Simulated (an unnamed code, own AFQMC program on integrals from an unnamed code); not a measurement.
**SiGeH4 (singlet): quantum Monte Carlo beside coupled cluster at distance Si1–Ge2 = 5.311 Å, 6-31G**

How near does AFQMC come to the top of the ladder for SiGeH4 (singlet)?

The runs use the unnamed code, Gaussian basis, and an in-house AFQMC program on its integrals; all values are calculated; 6-31G, frozen cores.

To be run: PBE (unrestricted); r2SCAN (unrestricted); PBE0 (unrestricted); B3LYP (unrestricted); wB97M-V (unrestricted); B2PLYP (unrestricted); CCSD(T) on RHF; CCSDT(Q) on RHF; Phaseless AFQMC, CISD trial on RHF; Phaseless AFQMC, single-determinant trial on RHF; UHF; CCSD(T) on UHF; CCSDT(Q) on UHF; Phaseless AFQMC, CISD trial on UHF; Phaseless AFQMC, single-determinant trial on UHF.

3 further runs of the same task are left out: 3 that didn't finish.

**1. The system**

The geometry derives from a PBE0/def2-TZVP stationary point (not a proven minimum). One bond is set to the value named and the two fragments are kept rigid. No spin-orbit coupling is included. The filled d shell of Ge may be among the frozen orbitals whatever the setting's name suggests; the logs give the count.

6 atoms, charge 0, spin multiplicity 1.

Atoms are counted from 1 here; the program's logs count them from 0.

Bond lengths: Si1–H3 1.526 Å, Ge2–H4 1.541 Å, Ge2–H5 1.545 Å, Ge2–H6 1.544 Å. Angles: H4–Ge2–H5 107.4°, H4–Ge2–H6 107.5°, H5–Ge2–H6 107.0°.

**2. PBE (unrestricted)**

in.yaml reads:

```yaml
crystal:
  periodic: [false, false, false]
  atoms:
    - {symbol: Si, position_ang: [-0.001099, -0.184133, 3.848288]}
    - {symbol: Ge, position_ang: [0.000036, 0.048230, -1.457626]}
    - {symbol: H, position_ang: [0.001588, 1.341585, 3.883306]}
    - {symbol: H, position_ang: [-0.031315, -1.326043, -2.153440]}
    - {symbol: H, position_ang: [1.270024, 0.782843, -1.942145]}
    - {symbol: H, position_ang: [-1.212244, 0.856494, -1.969545]}
basis:
  gaussian: {orbitals: 6-31G}
magnetization: {spin_polarized: true, initial_magnetization: 0}
hamiltonian: {xc: {name: PBE}}
output: {orbitals: {seedname: orbitals}}
```

Started as:

```console
> dft run in.yaml --threads 1 --pin off --events-out ev --progress --plain --max-ram 1382MiB
```

What it wrote:

```text
Functional definition: PBE
  name "PBE"
  cite "Perdew, Burke & Ernzerhof, Phys. Rev. Lett. 77, 3865 (1996) doi:10.1103/PhysRevLett.77.3865"
  parent pbe
  parameter kappa = 0.804
  parameter beta = 0.06672455060314922
  exchange = pbe_x(kappa = kappa, mu = beta*pi^2/3)
  correlation = pbe_c(beta = beta)
518 factors; integrals over basis functions are off by at most 4.5e-4 eV
mean field evaluation 1: about -64426.4404 eV, gradient 1.4e1 eV
mean field evaluation 2: about -64348.5843 eV, gradient 5.5e1 eV
mean field evaluation 4: about -64423.5748 eV, gradient 1.5e1 eV
mean field evaluation 8: about -64432.2339 eV, gradient 6.4e-2 eV
mean field evaluation 16: about -64432.2660 eV, gradient 8.5e-1 eV
mean field evaluation 32: about -64432.3254 eV, gradient 4.7e-1 eV
mean field evaluation 64: about -64432.6235 eV, gradient 1.4e-1 eV
mean field -64432.63042855 eV, -2367.8554942437 hartree, gradient 8.6e-6 eV, S^2 0.922135; 11 other end points of the search recorded, 0 dependent functions left out
reference -64432.63047840 eV, -2367.8554960757 hartree; 25, 25 occupied and 25, 25 virtual orbitals, 518 factors
Total energy: -64432.63047840 eV, -2367.8554960757 hartree
```

Run time: 7 s. Hardware: 1 thread of Intel Xeon Platinum 8375C at 2.90GHz (Ice Lake), shared host.

From the report: ⟨S²⟩ of the determinant 0.922 (pure singlet: 0.00). The determinant is far from a pure spin state, so its energy mixes those of several spin states (harmless only where they are near-degenerate, as at dissociation).

**3. r2SCAN (unrestricted)**

in.yaml, as its differences from that of step 2:

```diff
@@ -12,3 +12,2 @@
 magnetization: {spin_polarized: true, initial_magnetization: 0}
-hamiltonian: {xc: {name: PBE}}
-output: {orbitals: {seedname: orbitals}}
+hamiltonian: {xc: {name: r2SCAN}}
```

Same command.

What it wrote (excerpt; [...] marks lines left out):

```text
Functional definition: r2SCAN
  name "r2SCAN"
  cite "Furness, Kaplan, Ning, Perdew & Sun, J. Phys. Chem. Lett. 11, 8208 (2020) doi:10.1021/acs.jpclett.0c02405"
  cite "Furness, Kaplan, Ning, Perdew & Sun, J. Phys. Chem. Lett. 11, 9248 (2020) doi:10.1021/acs.jpclett.0c03077"
  parent r2scan
[...]
518 factors; integrals over basis functions are off by at most 4.5e-4 eV
[...]
mean field -64444.21342046 eV, -2368.2811613450 hartree, gradient 1.0e-5 eV, S^2 0.969819; 9 other end points of the search recorded, 0 dependent functions left out
reference -64444.21343842 eV, -2368.2811620050 hartree; 25, 25 occupied and 25, 25 virtual orbitals, 518 factors
Total energy: -64444.21343842 eV, -2368.2811620050 hartree
```

Wall time 16 s (1 thread of Intel Xeon Platinum 8375C at 2.90GHz (Ice Lake), shared host).

From the report: ⟨S²⟩ of the determinant 0.970 (pure singlet: 0.00). The determinant is far from a pure spin state, so its energy mixes those of several spin states (harmless only where they are near-degenerate, as at dissociation).

**4. PBE0 (unrestricted)**

in.yaml, as its differences from that of step 3:

```diff
@@ -12,2 +12,3 @@
 magnetization: {spin_polarized: true, initial_magnetization: 0}
-hamiltonian: {xc: {name: r2SCAN}}
+hamiltonian: {xc: {name: PBE0}}
+output: {orbitals: {seedname: orbitals}}
```

Launched as before.

What it wrote (excerpt; [...] marks lines left out):

```text
Functional definition: PBE0
  name "PBE0"
  cite "Adamo & Barone, J. Chem. Phys. 110, 6158 (1999) doi:10.1063/1.478522"
  cite "Perdew, Burke & Ernzerhof, Phys. Rev. Lett. 77, 3865 (1996) doi:10.1103/PhysRevLett.77.3865"
  parent pbe
[...]
518 factors; integrals over basis functions are off by at most 4.5e-4 eV
[...]
mean field -64435.09905072 eV, -2367.9462144350 hartree, gradient 7.6e-6 eV, S^2 0.978017; 8 other end points of the search recorded, 0 dependent functions left out
reference -64435.09908808 eV, -2367.9462158083 hartree; 25, 25 occupied and 25, 25 virtual orbitals, 518 factors
Total energy: -64435.09908808 eV, -2367.9462158083 hartree
```

Run time: 13 s. Hardware: 1 thread of Intel Xeon Platinum 8375C at 2.90GHz (Ice Lake), shared host.

From the report: ⟨S²⟩ of the determinant 0.978 (pure singlet: 0.00). The determinant is far from a pure spin state, so its energy mixes those of several spin states (harmless only where they are near-degenerate, as at dissociation).

**5. B3LYP (unrestricted)**

in.yaml, as its differences from that of step 4:

```diff
@@ -12,3 +12,2 @@
 magnetization: {spin_polarized: true, initial_magnetization: 0}
-hamiltonian: {xc: {name: PBE0}}
-output: {orbitals: {seedname: orbitals}}
+hamiltonian: {xc: {name: B3LYP}}
```

Same command.

What it wrote (excerpt; [...] marks lines left out):

```text
Functional definition: B3LYP
  name "B3LYP"
  cite "Stephens, Devlin, Chabalowski & Frisch, J. Phys. Chem. 98, 11623 (1994) doi:10.1021/j100096a001"
  cite "Becke, Phys. Rev. A 38, 3098 (1988) doi:10.1103/PhysRevA.38.3098"
  cite "Lee, Yang & Parr, Phys. Rev. B 37, 785 (1988) doi:10.1103/PhysRevB.37.785"
  cite "Vosko, Wilk & Nusair, Can. J. Phys. 58, 1200 (1980) doi:10.1139/p80-159"
[...]
518 factors; integrals over basis functions are off by at most 4.5e-4 eV
[...]
mean field -64447.76268924 eV, -2368.4115945669 hartree, gradient 4.1e-6 eV, S^2 0.961748; 7 other end points of the search recorded, 0 dependent functions left out
reference -64447.76297674 eV, -2368.4116051325 hartree; 25, 25 occupied and 25, 25 virtual orbitals, 518 factors
Total energy: -64447.76297674 eV, -2368.4116051325 hartree
```

Wall time 9 s (1 thread of Intel Xeon Platinum 8375C at 2.90GHz (Ice Lake), shared host).

From the report: ⟨S²⟩ of the determinant 0.962 (pure singlet: 0.00). The determinant is far from a pure spin state, so its energy mixes those of several spin states (harmless only where they are near-degenerate, as at dissociation).

**6. wB97M-V (unrestricted)**

in.yaml, as its differences from that of step 5:

```diff
@@ -12,2 +12,3 @@
 magnetization: {spin_polarized: true, initial_magnetization: 0}
-hamiltonian: {xc: {name: B3LYP}}
+hamiltonian: {xc: {name: wB97M-V}}
+output: {orbitals: {seedname: orbitals}}
```

The command is unchanged.

What it wrote (excerpt; [...] marks lines left out):

```text
Functional definition: wB97M-V
  name "wB97M-V"
  cite "Mardirossian & Head-Gordon, J. Chem. Phys. 144, 214110 (2016) doi:10.1063/1.4952647"
  cite "Becke, J. Chem. Phys. 107, 8554 (1997) doi:10.1063/1.475007"
  cite "Vydrov & Van Voorhis, J. Chem. Phys. 133, 244103 (2010) doi:10.1063/1.3521275"
  # Of w^i u^j: cxij and so on, Table III.
[...]
  gx(w, u) = 1 - cx + cx01*u + cx10*w
  gss(w, u) = css00 + css04*u^4 + css10*w + css20*w^2 + css43*w^4*u^3
  gos(w, u) = cos00 + cos10*w + (cos20 + cos21*u)*w^2 + (cos60 + cos61*u)*w^6
[...]
      + integral(e_c_pw_mod_opposite_spin*gos(b97_w_opposite, b97_u_opposite)) + vv10(b, c)
518 factors; integrals over basis functions are off by at most 4.5e-4 eV
180 factors; integrals over basis functions are off by at most 6.7e-6 eV
[...]
mean field -64441.54266035 eV, -2368.1830127215 hartree, gradient 6.4e-6 eV, S^2 0.985166; 6 other end points of the search recorded, 0 dependent functions left out
reference -64441.54271378 eV, -2368.1830146851 hartree; 25, 25 occupied and 25, 25 virtual orbitals, 518 factors
Total energy: -64441.54271378 eV, -2368.1830146851 hartree
```

It took 41 s on 1 thread of Intel Xeon Platinum 8375C at 2.90GHz (Ice Lake), shared host; peak memory 0.29 GiB.

From the report: ⟨S²⟩ of the determinant 0.985 (pure singlet: 0.00). The determinant is far from a pure spin state, so its energy mixes those of several spin states (harmless only where they are near-degenerate, as at dissociation).

**7. B2PLYP (unrestricted)**

in.yaml, as its differences from that of step 6:

```diff
@@ -12,3 +12,3 @@
 magnetization: {spin_polarized: true, initial_magnetization: 0}
-hamiltonian: {xc: {name: wB97M-V}}
-output: {orbitals: {seedname: orbitals}}
+hamiltonian: {xc: {name: B2PLYP}}
+correlation: {electrons: outside_noble_gas}
```

Launched as before.

What it wrote (excerpt; [...] marks lines left out):

```text
Functional definition: B2PLYP
  name "B2PLYP"
  cite "Grimme, J. Chem. Phys. 124, 034108 (2006) doi:10.1063/1.2148954"
  cite "Becke, Phys. Rev. A 38, 3098 (1988) doi:10.1103/PhysRevA.38.3098"
  cite "Lee, Yang & Parr, Phys. Rev. B 37, 785 (1988) doi:10.1103/PhysRevB.37.785"
[...]
518 factors; integrals over basis functions are off by at most 4.5e-4 eV
[...]
mean field -64429.27075556 eV, -2367.7320285386 hartree, gradient 8.1e-7 eV, S^2 0.988659; 8 other end points of the search recorded, 0 dependent functions left out
19 core orbitals not correlated: weight in the atoms' cores, before any rotation towards them, 0.997 or more for the frozen orbitals, at most 0.001 for the correlated occupied ones
reference -64429.27093647 eV, -2367.7320351870 hartree; 6, 6 occupied and 25, 25 virtual orbitals, 518 factors
second order -2.79061959 eV of doubles, -0.00000000 eV of singles
Total energy: -64430.02440376 eV, -2367.7597245992 hartree
```

It took 13 s on 1 thread of Intel Xeon Platinum 8375C at 2.90GHz (Ice Lake), shared host.

From the report: ⟨S²⟩ of the determinant 0.989 (pure singlet: 0.00). The determinant is far from a pure spin state, so its energy mixes those of several spin states (harmless only where they are near-degenerate, as at dissociation).

**8. CCSD(T) on RHF**

in.yaml, as its differences from that of step 7:

```diff
@@ -11,4 +11,3 @@
   gaussian: {orbitals: 6-31G}
-magnetization: {spin_polarized: true, initial_magnetization: 0}
-hamiltonian: {xc: {name: B2PLYP}}
-correlation: {electrons: outside_noble_gas}
+magnetization: {spin_polarized: false}
+correlation: {method: ccsd_t, electrons: outside_noble_gas, hamiltonian_folder: ham}
```

Same command.

What it wrote (excerpt; [...] marks lines left out):

```text
Functional definition: HF
  name "HF"
  cite "Fock, Z. Phys. 61, 126 (1930) doi:10.1007/BF01340294"
  parent pbe
[...]
518 factors; integrals over basis functions are off by at most 4.5e-4 eV
[...]
mean field -64382.35123308 eV, -2366.0077678906 hartree, gradient 1.4e-6 eV, S^2 0.000000; 4 other end points of the search recorded, 0 dependent functions left out; unrestricted orbitals would lower it
[...]
determinant -64382.35123308 eV, -2366.0077678906 hartree, with singles and doubles -64387.36196986 eV, -2366.1919090711 hartree
determinant -64381.17201187 eV, -2365.9644323104 hartree, with singles and doubles -64386.72802464 eV, -2366.1686120140 hartree
[...]
unrestricted determinant -64384.91531110 eV, -2366.1019960197 hartree, S^2 0.9996
19 core orbitals not correlated: weight in the atoms' cores, before any rotation towards them, 0.998 or more for the frozen orbitals, at most 0.001 for the correlated occupied ones
reference -64382.35123308 eV, -2366.0077678906 hartree; 6, 6 occupied and 25, 25 virtual orbitals, 518 factors
second order -3.69555440 eV of doubles, -0.00000000 eV of singles
cycle   1  -3.77400410 eV  change    -1.1e0 eV  update   1.5e-1
[...]
cycle  16  -5.44127776 eV  change    2.8e-7 eV  update   2.4e-6
perturbative correction -0.34899084 eV, -0.0128251769 hartree
WARN: these amplitudes may be one of several solutions (largest doubles amplitude 0.76, level shift 4.57 eV)
Total energy: -64388.14150168 eV, -2366.2205563368 hartree
```

It took 7 s on 1 thread of Intel Xeon Platinum 8375C at 2.90GHz (Ice Lake), shared host.

From the report: correlation -5.7903 eV; T1 0.055; largest double amplitude 0.76. The report flags that the cluster equations may have other roots.

This run also writes the integrals to the folder ham.

**9. CCSDT(Q) on RHF**

in.yaml, as its differences from that of step 8:

```diff
@@ -12,2 +12,2 @@
 magnetization: {spin_polarized: false}
-correlation: {method: ccsd_t, electrons: outside_noble_gas, hamiltonian_folder: ham}
+correlation: {method: ccsdt_q, electrons: outside_noble_gas}
```

Launched as before.

What it wrote (excerpt; [...] marks lines left out):

```text
Functional definition: HF
  name "HF"
  cite "Fock, Z. Phys. 61, 126 (1930) doi:10.1007/BF01340294"
  parent pbe
[...]
908 factors; integrals over basis functions are off by at most 8.5e-8 eV
[...]
mean field -64382.35146186 eV, -2366.0077762983 hartree, gradient 2.5e-6 eV, S^2 0.000000; 4 other end points of the search recorded, 0 dependent functions left out; unrestricted orbitals would lower it
[...]
determinant -64382.35146186 eV, -2366.0077762983 hartree, with singles and doubles -64387.36229052 eV, -2366.1919208549 hartree
determinant -64381.17228452 eV, -2365.9644423304 hartree, with singles and doubles -64386.72838991 eV, -2366.1686254372 hartree
[...]
unrestricted determinant -64384.91565423 eV, -2366.1020086296 hartree, S^2 0.9996
19 core orbitals not correlated: weight in the atoms' cores, before any rotation towards them, 0.998 or more for the frozen orbitals, at most 0.001 for the correlated occupied ones
reference -64382.35146186 eV, -2366.0077762983 hartree; 6, 6 occupied and 25, 25 virtual orbitals, 908 factors
second order -3.69576416 eV of doubles, -0.00000000 eV of singles
cycle   1  -3.77408835 eV  change    -1.1e0 eV  update   1.6e-1
[...]
cycle  31  -5.71693379 eV  change   -1.3e-7 eV  update   3.9e-7
perturbative correction -0.01516904 eV, -0.0005574521 hartree
WARN: these amplitudes may be one of several solutions (largest doubles amplitude 0.84, level shift 4.57 eV)
Total energy: -64388.08356470 eV, -2366.2184271922 hartree
```

It took 20 s on 1 thread of Intel Xeon Platinum 8375C at 2.90GHz (Ice Lake), shared host; peak memory 0.25 GiB.

From the report: correlation -5.7321 eV; T1 0.057; largest double amplitude 0.84. The report flags that the cluster equations may have other roots.

**10. Phaseless AFQMC, CISD trial on RHF**

It reads the integrals that the CCSD(T) run on this determinant wrote.

Started as:

```console
> afqmc ham --method phaseless --trial cisd --walkers 60 --populations 1 --least-time 40 --time-step 0.005 --steps-per-block 50 --equilibration-blocks 40 --max-blocks 300 --target-error 0.00084 --factor-cut 1e-05 --seed 2576 --release-times 0.24,0.51,0.99,1.62,2.4 --release-step 0.03 --release-every 4 --taylor-order 6
```

What it wrote:

```text
orbitals 31  electrons 6 6  factors 226 of 518
reference energy -2366.00776789 Eh
CCSD correlation -0.19996354 Eh in 14 cycles, weight of the determinant in the CISD state 0.5736
energy of the start -2366.207731 Eh
 block  time / (1/Eh)  mean weight  energy / Eh
     1     0.250  0.9995  -2366.203817
     2     0.500  0.9978  -2366.202184
     3     0.750  0.9999  -2366.202290
     4     1.000  1.0010  -2366.202939
     5     1.250  0.9996  -2366.203779
     6     1.500  1.0001  -2366.202863
     7     1.750  1.0002  -2366.203950
     8     2.000  1.0010  -2366.202570
     9     2.250  1.0005  -2366.203801
    10     2.500  1.0005  -2366.204557
    13     3.250  0.9997  -2366.208504
    19     4.750  0.9992  -2366.209253
    25     6.250  1.0017  -2366.208324
    31     7.750  0.9998  -2366.202379
    37     9.250  1.0019  -2366.221686
    43    10.750  0.9996  -2366.210127
    49    12.250  1.0011  -2366.211028
    55    13.750  1.0013  -2366.213465
    61    15.250  1.0008  -2366.210144
    67    16.750  1.0010  -2366.208981
    73    18.250  1.0010  -2366.220248
    79    19.750  1.0004  -2366.223060
    85    21.250  0.9971  -2366.214599
    91    22.750  0.9987  -2366.221336
    97    24.250  1.0014  -2366.205515
   103    25.750  0.9996  -2366.210212
   109    27.250  0.9977  -2366.203853
   115    28.750  0.9993  -2366.223530
   121    30.250  1.0001  -2366.220960
   127    31.750  0.9991  -2366.212891
   133    33.250  0.9993  -2366.216938
   139    34.750  0.9978  -2366.203926
   145    36.250  1.0007  -2366.210187
   151    37.750  0.9998  -2366.207101
   157    39.250  0.9999  -2366.203715
   163    40.750  0.9992  -2366.208656
   169    42.250  1.0016  -2366.219960
   175    43.750  1.0007  -2366.206500
   181    45.250  0.9997  -2366.226487
   187    46.750  1.0008  -2366.219829
   193    48.250  1.0008  -2366.215273
   199    49.750  1.0002  -2366.203850
   205    51.250  1.0003  -2366.219924
   211    52.750  0.9989  -2366.211064
   217    54.250  1.0012  -2366.222647
   223    55.750  0.9997  -2366.213712
   229    57.250  1.0004  -2366.219434
   235    58.750  1.0019  -2366.205957
   241    60.250  1.0025  -2366.214733
   247    61.750  0.9984  -2366.212906
blocks merged  error / Eh  count
     1  0.000492  210
     2  0.000585  105
     4  0.000700  52
     8  0.000835  26
    16  0.000935  13
released: time / (1/Eh)  energy / Eh  error  mean overlap
  0.24  -2366.212231  0.000721  1.0023
  0.51  -2366.211966  0.000714  1.0094
  0.99  -2366.214462  0.000671  1.0134
  1.62  -2366.214344  0.001048  1.0031
  2.40  -2366.214390  0.001129  1.0242
energy -2366.213351 +/- 0.000835 Eh
```

Energy -64387.9454 ± 0.0227 eV. Caveats: constraint bias not in the error; other roots.

**11. Phaseless AFQMC, single-determinant trial on RHF**

It reads the integrals that the CCSD(T) run on this determinant wrote.

Started as:

```console
> afqmc ham --method phaseless --trial hf --walkers 120 --populations 1 --least-time 40 --time-step 0.005 --steps-per-block 20 --equilibration-blocks 160 --max-blocks 600 --target-error 0.00252 --factor-cut 1e-05 --seed 4034 --taylor-order 6
```

What it wrote:

```text
orbitals 31  electrons 6 6  factors 226 of 518
reference energy -2366.00776789 Eh
CCSD correlation -0.19996354 Eh in 14 cycles, weight of the determinant in the CISD state 0.5736
energy of the start -2366.007768 Eh
 block  time / (1/Eh)  mean weight  energy / Eh
     1     0.100  1.0000  -2366.025153
     2     0.200  1.0020  -2366.041269
     3     0.300  0.9995  -2366.056421
     4     0.400  1.0011  -2366.069368
     5     0.500  1.0003  -2366.084244
     6     0.600  1.0012  -2366.092842
     7     0.700  1.0005  -2366.102225
     8     0.800  1.0003  -2366.112287
     9     0.900  1.0000  -2366.107125
    10     1.000  0.9994  -2366.104437
    20     2.000  1.0004  -2366.134153
    39     3.900  1.0003  -2366.163059
    58     5.800  1.0005  -2366.153457
    77     7.700  1.0008  -2366.171702
    96     9.600  1.0003  -2366.176428
   115    11.500  0.9998  -2366.175377
   134    13.400  1.0001  -2366.197386
   153    15.300  1.0000  -2366.162279
   172    17.200  0.9997  -2366.216930
   191    19.100  1.0012  -2366.266367
   210    21.000  1.0014  -2366.170411
   229    22.900  1.0009  -2366.173407
   248    24.800  1.0000  -2366.167303
   267    26.700  0.9985  -2366.174602
   286    28.600  1.0004  -2366.166640
   305    30.500  1.0009  -2366.168522
   324    32.400  1.0002  -2366.177590
   343    34.300  0.9989  -2366.167343
   362    36.200  1.0006  -2366.262634
   381    38.100  0.9996  -2366.198038
   400    40.000  0.9993  -2366.154129
   419    41.900  0.9999  -2366.159128
   438    43.800  1.0002  -2366.178074
   457    45.700  0.9988  -2366.194831
   476    47.600  1.0002  -2366.162141
   495    49.500  1.0007  -2366.159143
   514    51.400  1.0014  -2366.179244
   533    53.300  1.0008  -2366.196717
   552    55.200  1.0002  -2366.167481
   571    57.100  0.9995  -2366.204816
   590    59.000  0.9993  -2366.203686
   609    60.900  1.0003  -2366.174839
   628    62.800  0.9990  -2366.194481
   647    64.700  1.0001  -2366.166406
   666    66.600  1.0018  -2366.190870
   685    68.500  1.0011  -2366.174713
   704    70.400  0.9990  -2366.183269
   723    72.300  0.9989  -2366.185302
   742    74.200  1.0007  -2366.178718
blocks merged  error / Eh  count
     1  0.001125  600
     2  0.001503  300
     4  0.002019  150
     8  0.002614  75
    16  0.003405  37
    32  0.004220  18
    64  0.004412  9
energy -2366.185881 +/- 0.004220 Eh
```

Energy -64387.1979 ± 0.1148 eV. Caveats: constraint bias not in the error; error above the target; other roots.

(Part 1 of 2 ends here.)
